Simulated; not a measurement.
**Ta2C: bonding charge in real space**

Aim: see in Ta2C how the density differs from that of free atoms, which states sit where, how the functional moves the density, where a hole goes and how the density follows a moved atom. The geometry is as listed and is not relaxed.

Method: DFT PBE, scalar-relativistic, plane waves, PAW.

### Step 1. The system as given

Symmetry: P-3m1, No. 164, trigonal system. Conventional cell: a = 3.106 Å, b = 3.106 Å, c = 4.946 Å, α = 90.00°, β = 90.00°, γ = 120.00°. Around Ta (site symmetry 3m) lie 3 C at 2.18 Å. C (site symmetry -3m) has 6 Ta at 2.18 Å as nearest neighbours.

Coordinates:

```xyz
3
Lattice="3.1059 0.0000 0.0000 -1.5530 2.6898 0.0000 0.0000 0.0000 4.9464" Properties=species:S:1:pos:R:3 pbc="T T T"
Ta    0.0000    1.7932    1.2465
Ta    1.5530    0.8966    3.6999
C     0.0000    0.0000    0.0000
```

The structure comes from the Crystallography Open Database.

### Step 2. The base run

input.yaml reads:

```yaml
crystal:
  lattice:
    - [3.1059, 0.0, 0.0]
    - [-1.55295, 2.6897883016, 0.0]
    - [0.0, 0.0, 4.9464]
  atoms:
    - { symbol: Ta, position: [0.3333333333, 0.6666666667, 0.25201] }
    - { symbol: Ta, position: [0.6666666667, 0.3333333333, 0.74799] }
    - { symbol: C, position: [0.0, 0.0, 0.0] }
basis:
  ecutwfc: 420
  fft_grid_basis: typed
kpoints:
  mp_grid: { grid: [12, 12, 8] }
hamiltonian:
  xc: pbe
scf:
  occupations: { method: gaussian, width: 0.05 }
output:
  forces: true
  stress: true
  eigenvalues: true
  bader: true
  write_density: true
  volumetric_format: npy
  elf: true
```

The run is started by

```
dft run input.yaml --threads 1 --pin off --max-ram 2560MiB --backend cpu --events-out ev --progress --plain --runs-dir out
```

What it wrote, cut to the lines that bear on the results:

```text
Warning: RAYON_NUM_THREADS=1 ignored (pool sized by the plan → 1); use --threads N
[...]
Pseudopotentials: kind: paw
Pseudopotential: Ta, paw, valence charge 13, recommended cutoff 420 eV (normal), Ta.paw
Pseudopotential: C, paw, valence charge 4, recommended cutoff 420 eV (normal), C.paw
Functional definition: PBE
[...]
Crystal: 3 atoms, lattice volume = 41.323 Å³
Basis set: ecut = 420 eV, 809 PW (Γ), exchange–correlation on 48×48×72 points (8 copies of the dense FFT grid, shifted against one another)
Bands: 19, of which v1, the nominal top of the filled ones, is band 15 counted from 1 (14 counted from 0)
Symmetry: 12 space group operations
Space group: P-3m1 (ITA 164), of the structure as read, at distance tolerance 3.5e-5 Å
k-points: 131 of 1152
[...]
SCF iter   1: F=—  HF=-20117.296160 eV  |F-HF|=—  |Δ(HF+E_count)|=         —  Δρ=8.08e-3  dr2=2.76e-2  ethr=1.77e-3  ⟨swp⟩=5.7  Hψ=11534  notcnv=0
[...]
SCF iter   6: F=-20117.289429 eV  HF=-20117.289429 eV  |F-HF|=1.75e-9  |Δ(HF+E_count)|=   7.83e-8  Δρ=1.11e-5  dr2=2.59e-8  ethr=3.33e-10  ⟨swp⟩=6.0  Hψ=11293  notcnv=0
[...]
SCF converged after 6 iterations
Free energy (F): -20117.289429 eV
[...]
E sigma→0 (E₀):  -20117.289068 eV
Entropy (-TS):   -0.000721 eV (-0.240 meV/atom)
Fermi energy:    18.566207 eV
[...]
--- Forces (eV/Å), atoms counted from 1 ---
  atom   1  Ta     0.00000000     0.00000000     0.18785968
  atom   2  Ta     0.00000000    -0.00000000    -0.18785968
  atom   3  C     -0.00000000    -0.00000000     0.00000000
[...]
--- Stress (GPa, compression-positive) ---
        4.220222       0.000000       0.000000
        0.000000       4.220222      -0.000000
        0.000000      -0.000000       3.577004
  P = ⅓ Tr σ = 4.0058 GPa (40.058 kbar)
--- Band table (eV; the first three rows and the last of 131) ---
  k-point 0: bands = ["-49.3123", "-49.2449", "-16.3001", "-15.6186", "-15.6186", "-15.5084", "-15.5084", "-15.4283", "5.5060", "11.6743", "14.8971", "14.8971", "15.4432", "18.5021", "19.0274", "19.0274", "19.6503", "19.6503", "20.8923"]
[...]
--- Bader charges: 3 sites ---
  site symbol  charge [e]  shift [e]
     0     Ta      0.9624     0.0015
     1     Ta      0.9624     0.0015
     2      C     -1.9248     0.0031
  estimated error of the sums over rays = 4.9e-4 e
```

Run time: 55 s. Hardware: 1 thread of Arm Neoverse N1, shared host; peak memory 0.37 GiB.

### Step 3. The fields of the base run

Density in a lattice plane of the grid's cell (edges 3.11 and 4.95 Å, at 0.000 of the third edge), which holds C.

Ten even steps from ' ' (0.15 e/Å³) to '@' (1.75 e/Å³):
```
@@@@%%**--::..      ..::--**%%@@
####**==::..............::==**##
====--::::....::::::....::::--==
::::........::--==--::........::
        ....--==++==--....      
          ..::--==--::..        
          ....::::::....        
              ......            
                                
                                
                                
              ......            
          ....::::::....        
          ..::--==--::..        
        ....--==++==--....      
::::........::--==--::........::
====--::::....::::::....::::--==
####**==::..............::==**##
@@@@%%**--::..      ..::--**%%@@
@@@@@@**==::..      ..::==**@@@@
```
Columns run along the first of these edges and rows up along the second, over one cell in 16 and 20 even steps from the bottom left corner. Atoms in the plane (fractional): C at (0.00, 0.00).

ELF in the same plane.

Values, 12 rows by 8 columns:
```
0.51 0.71 0.66 0.28 0.14 0.28 0.66 0.71
0.75 0.68 0.34 0.17 0.22 0.17 0.34 0.68
0.50 0.37 0.16 0.27 0.41 0.27 0.16 0.37
0.37 0.28 0.16 0.21 0.31 0.21 0.16 0.28
0.41 0.38 0.30 0.24 0.23 0.24 0.30 0.38
0.45 0.45 0.43 0.40 0.38 0.40 0.43 0.45
0.41 0.38 0.30 0.24 0.23 0.24 0.30 0.38
0.37 0.28 0.16 0.21 0.31 0.21 0.16 0.28
0.50 0.37 0.16 0.27 0.41 0.27 0.16 0.37
0.75 0.68 0.34 0.17 0.22 0.17 0.34 0.68
0.51 0.71 0.66 0.28 0.14 0.28 0.66 0.71
0.00 0.47 0.76 0.46 0.24 0.46 0.76 0.47
```
Columns run along the first of these edges and rows up along the second, over one cell in 8 and 12 even steps from the bottom left corner. Atoms in the plane (fractional): C at (0.00, 0.00).

Both are smooth fields of the valence electrons: close to the nuclei they are not physical.

The highest ELF values outside the cores: 0.78 in the shell around C, 0.7 Å from C; 0.76 between the atoms, 1.8 Å from Ta.

The reference for the deformation density is the superposition of neutral spherical atoms (taken from a run stopped after its first cycle, not shown).

Deformation density: the crystal less neutral atoms. These are valence pseudo-densities (PAW): inside the atomic spheres they are not the true ones.

Deformation density in a lattice plane of the grid's cell (edges 3.11 and 4.95 Å, at 0.000 of the third edge), which holds C.

Ten even steps from '0' (-110.44 × 10⁻³ e/Å³) to '9' (228.03 × 10⁻³ e/Å³):
```
7655543222345556
5566543111345665
5555431000134555
5544321000123445
4433211000112334
3332211111112233
3332222222222233
3333333333333333
3333333333333333
3333334444433333
3333333333333333
3333333333333333
3332222222222233
3332211111112233
4433211000112334
5544321000123445
5555431000134555
5566543111345665
7655543222345556
9865554323455568
```
Columns run along the first of these edges and rows up along the second, over one cell in 16 and 20 even steps from the bottom left corner. Atoms in the plane (fractional): C at (0.00, 0.00).

**Describe the bonding charge.**

- C–Ta (2.18 Å): Δρ is +0.04 e/Å³ at the midpoint.
- Ta–Ta (3.04 Å): Δρ is +0.03 e/Å³ at the midpoint.
- Ta–Ta (3.11 Å): Δρ is about zero at the midpoint.
- In all about 0.28 e an atom is rearranged against the free atoms.
- Bader charges: Ta +0.96 and C −1.93 e.

### Step 4. Energy-resolved densities and projections

The windows are set from the levels of the base run, in eV from its Fermi level.

Edit input.yaml of step 2 so:

```diff
@@ -18,9 +18,27 @@
   occupations: { method: gaussian, width: 0.05 }
+  n_extra_bands: 6
 output:
   forces: true
-  stress: true
+  stress: false
   eigenvalues: true
-  bader: true
-  write_density: true
+  bader: false
+  write_density: false
   volumetric_format: npy
-  elf: true
+  band_densities:
+    - { e_range: [-0.25, 0.25] }
+    - { e_range: [-1.2, 0.0] }
+    - { e_range: [0.0, 1.2] }
+    - { e_range: [-7.72, -5.13] }
+    - { e_range: [-5.13, -2.57] }
+    - { e_range: [-13.09, -11.09] }
+  dos:
+    e_range: [-30, 8]
+    de: 0.02
+    method: { smearing: { sigma: 0.03, scheme: gaussian } }
+    projected: { site_lists: { C: [C], Ta: [Ta] } }
+checkpoint:
+  read: start.run
+  write: ck
+  compress: false
+  write_wavefunctions: false
+  write_every: 100000
```

The run is started by

```
dft run input.yaml --threads 1 --pin off --max-ram 2560MiB --backend cpu --events-out ev --progress --plain --runs-dir out
```

What it wrote, cut to the lines that bear on the results:

```text
Warning: RAYON_NUM_THREADS=1 ignored (pool sized by the plan → 1); use --threads N
scf.n_extra_bands = 6 over 15 filled bands (N_el = 30.0): the run solves 21 bands
[...]
Pseudopotentials: kind: paw
Pseudopotential: Ta, paw, valence charge 13, recommended cutoff 420 eV (normal), Ta.paw
Pseudopotential: C, paw, valence charge 4, recommended cutoff 420 eV (normal), C.paw
Functional definition: PBE
[...]
Crystal: 3 atoms, lattice volume = 41.323 Å³
Basis set: ecut = 420 eV, 809 PW (Γ), exchange–correlation on 48×48×72 points (8 copies of the dense FFT grid, shifted against one another)
Bands: 21, of which v1, the nominal top of the filled ones, is band 15 counted from 1 (14 counted from 0)
Symmetry: 12 space group operations
Space group: P-3m1 (ITA 164), of the structure as read, at distance tolerance 3.5e-5 Å
k-points: 131 of 1152
[...]
E sigma→0 (E₀):  -20117.289068 eV
Entropy (-TS):   -0.000721 eV (-0.240 meV/atom)
Fermi energy:    18.566210 eV
[...]
--- Forces (eV/Å), atoms counted from 1 ---
  atom   1  Ta     0.00000000     0.00000000     0.18791481
  atom   2  Ta     0.00000000    -0.00000000    -0.18791481
  atom   3  C      0.00000000     0.00000000     0.00000000
[...]
--- Band table (eV; the first three rows and the last of 131) ---
[... band rows left out ...]
[...]
--- Band densities, each state counted as filled ---
  window                                       electrons  max residual (eV)  cut levels
  e_range: [-0.25, 0.25]                        0.394097             2.7e-4           0
  e_range: [-1.2, 0]                            1.887153             2.3e-6           0
  e_range: [0, 1.2]                             1.239583             2.7e-4           0
  e_range: [-7.72, -5.13]                       2.413194             2.3e-6           0
  e_range: [-5.13, -2.57]                       4.619792             2.3e-6           0
  e_range: [-13.09, -11.09]                     2.000000             2.0e-6           0
```

Wall time 10 s (1 thread of Arm Neoverse N1, shared host); peak memory 0.36 GiB.

```
window (eV from the Fermi level)                                  what it holds  electrons a cell                       main Löwdin character
               −13.1 to −11.1 eV                      a separate group of bands              2.00  C 2s (55 %), Ta 5d (25 %) and Ta 6s (15 %)
                 −7.7 to −5.1 eV   the lower third of the occupied valence band              2.41  C 2p (40 %), Ta 5d (35 %) and Ta 6s (15 %)
                 −5.1 to −2.6 eV  the middle third of the occupied valence band              4.62                Ta 5d (50 %) and C 2p (40 %)
                  −1.2 to 0.0 eV   the filled states just under the Fermi level              1.89                                Ta 5d (80 %)
               −0.25 to +0.25 eV                  the states at the Fermi level              0.39                                Ta 5d (95 %)
                  0.0 to +1.2 eV     the empty states just over the Fermi level              1.24                                Ta 5d (95 %)
```

Density of the states at the Fermi level, scaled to one electron a cell, in a lattice plane of the grid's cell (edges 3.11 and 4.95 Å, at 0.000 of the third edge), which holds C.

Ten even steps from '0' (1.50 × 10⁻³ per Å³) to '9' (51.31 × 10⁻³ per Å³):
```
3332224555422233
2222234666432222
1112235787532211
1122357999753221
1223467888764322
1123556545655321
1123444333444321
0012333333333210
0001223333322100
0001223333322100
0001223333322100
0012333333333210
1123444333444321
1123556545655321
1223467888764322
1122357999753221
1112235787532211
2222234666432222
3332224555422233
5543223454322345
```
Columns run along the first of these edges and rows up along the second, over one cell in 16 and 20 even steps from the bottom left corner. Atoms in the plane (fractional): C at (0.00, 0.00).

Löwdin projections on the PAW files' atomic orbitals give Ta 5d (95 %). In space (atomic cells sized by Bader volumes) the density divides as Ta about 85 % and C about 15 %. 

(Part 1 of 2 ends here.)
